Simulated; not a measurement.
Geometry optimisation, DFT LDA, scalar-relativistic, plane waves, PAW.

input.yaml

```yaml
accuracy: low
crystal:
  lattice:
    - [0.0, 3.899, 3.899]
    - [3.899, 0.0, 3.899]
    - [3.899, 3.899, 0.0]
  atoms:
    - { symbol: Mg, position: [0.0, 0.0, 0.0] }
    - { symbol: O, position: [0.25, 0.25, 0.25] }
    - { symbol: Mg, position: [0.0, 0.0, 0.5] }
    - { symbol: O, position: [0.25, 0.25, 0.75] }
    - { symbol: Mg, position: [0.0, 0.5, 0.0] }
    - { symbol: O, position: [0.25, 0.75, 0.25] }
    - { symbol: Mg, position: [0.0, 0.5, 0.5] }
    - { symbol: O, position: [0.25, 0.75, 0.75] }
    - { symbol: Mg, position: [0.5, 0.0, 0.0] }
    - { symbol: O, position: [0.75, 0.25, 0.25] }
    - { symbol: Mg, position: [0.5, 0.0, 0.5] }
    - { symbol: O, position: [0.75, 0.25, 0.75] }
    - { symbol: Mg, position: [0.5, 0.5, 0.0] }
    - { symbol: O, position: [0.75, 0.75, 0.25] }
    - { symbol: Mg, position: [0.5, 0.5, 0.5] }
    - { symbol: O, position: [0.75, 0.75, 0.75] }
    - { symbol: "N", position: [0.3678832, 0.3854819, 0.8755676], spin: 1.0 }
magnetization:
  spin_polarized: true
basis:
  ecutwfc: 420.0
kpoints:
  mp_grid: { grid: [2, 2, 2] }
hamiltonian:
  xc: lda
  pseudopotentials: { kind: paw, paw: { folder: soft_1 } }
scf:
  occupations: { method: fermi_dirac, width: 0.05 }
  lower_state_search: "off"
relax:
  f_tol: 0.08
  max_steps: 25
  adjacent_minimum: "off"
```

Run as:

```bash
$ dft run input.yaml --threads 1 --pin off --max-ram 3072MiB --backend cpu --events-out ev --progress --plain --runs-dir out
```

**Question.** Where does it end, and by what steps?

**Answer.** The run converged. The force dipped under the threshold on the way, but the program's further checks kept it going. Limits of this set-up: coarse k mesh, PAW files made for another functional, low accuracy level. After 20 steps the energy has fallen by 9.115 eV; N17 moved furthest, 1.11 Å. Parted: Mg5–O8 (1.95 → 2.66 Å), O8–Mg13 (1.95 → 2.61 Å), O8–Mg15 (1.95 → 2.61 Å), Mg9–N17 (1.74 → 2.95 Å). Joined: Mg1–N17 (3.18 → 2.29 Å), Mg3–N17 (3.19 → 2.29 Å), Mg7–O8 (3.38 → 2.45 Å), Mg11–N17 (3.20 → 2.36 Å).

```json
{"step": "0", "energy less start (eV)": "0.0000", "largest force component (eV/Å)": "5.509", "accepted": "yes"}
{"step": "1", "energy less start (eV)": "-3.0533", "largest force component (eV/Å)": "3.041", "accepted": "yes"}
{"step": "2", "energy less start (eV)": "-5.4269", "largest force component (eV/Å)": "4.038", "accepted": "yes"}
{"step": "3", "energy less start (eV)": "-6.3765", "largest force component (eV/Å)": "2.298", "accepted": "yes"}
{"step": "4", "energy less start (eV)": "-6.7455", "largest force component (eV/Å)": "3.303", "accepted": "yes"}
{"step": "5", "energy less start (eV)": "-7.8666", "largest force component (eV/Å)": "2.303", "accepted": "yes"}
{"step": "6", "energy less start (eV)": "-8.4458", "largest force component (eV/Å)": "1.526", "accepted": "yes"}
{"step": "7", "energy less start (eV)": "-8.7818", "largest force component (eV/Å)": "1.392", "accepted": "yes"}
{"step": "8", "energy less start (eV)": "-9.0884", "largest force component (eV/Å)": "0.878", "accepted": "yes"}
{"step": "9", "energy less start (eV)": "-9.1101", "largest force component (eV/Å)": "0.213", "accepted": "yes"}
{"step": "10", "energy less start (eV)": "-9.1140", "largest force component (eV/Å)": "0.032", "accepted": "yes"}
{"step": "11", "energy less start (eV)": "-9.1142", "largest force component (eV/Å)": "0.037", "accepted": "yes"}
{"step": "12", "energy less start (eV)": "-9.1144", "largest force component (eV/Å)": "0.029", "accepted": "yes"}
{"step": "13", "energy less start (eV)": "-9.1145", "largest force component (eV/Å)": "0.032", "accepted": "yes"}
{"step": "14", "energy less start (eV)": "-9.1146", "largest force component (eV/Å)": "0.034", "accepted": "yes"}
{"step": "15", "energy less start (eV)": "-9.1146", "largest force component (eV/Å)": "0.015", "accepted": "yes"}
{"step": "16", "energy less start (eV)": "-9.1146", "largest force component (eV/Å)": "0.013", "accepted": "yes"}
{"step": "17", "energy less start (eV)": "-9.1146", "largest force component (eV/Å)": "0.008", "accepted": "yes"}
{"step": "18", "energy less start (eV)": "-9.1146", "largest force component (eV/Å)": "0.007", "accepted": "yes"}
{"step": "19", "energy less start (eV)": "-9.1146", "largest force component (eV/Å)": "0.007", "accepted": "yes"}
{"step": "20", "energy less start (eV)": "-9.1147", "largest force component (eV/Å)": "0.006", "accepted": "yes"}
```

```xyz
17
Lattice="0.0000 3.8990 3.8990 3.8990 0.0000 3.8990 3.8990 3.8990 0.0000" Properties=species:S:1:pos:R:3
Mg 0.029 0.102 -0.108
O 1.858 1.985 1.909
Mg 1.849 1.922 -0.107
O 3.864 3.991 1.909
Mg 1.888 0.063 1.786
O 3.828 2.021 3.826
Mg 3.795 2.054 1.844
O 6.264 3.486 4.361
Mg -0.056 2.006 1.885
O 1.887 3.963 3.840
Mg 1.842 4.007 2.014
O 3.852 5.896 3.801
Mg 1.877 2.091 3.829
O 3.834 3.969 5.770
Mg 3.758 3.972 3.829
O 5.780 5.914 5.770
N 5.556 4.193 3.565
```

Run time: 5.7 min on 1 thread of Arm Neoverse V1 (shared host), peak memory 0.74 GiB.
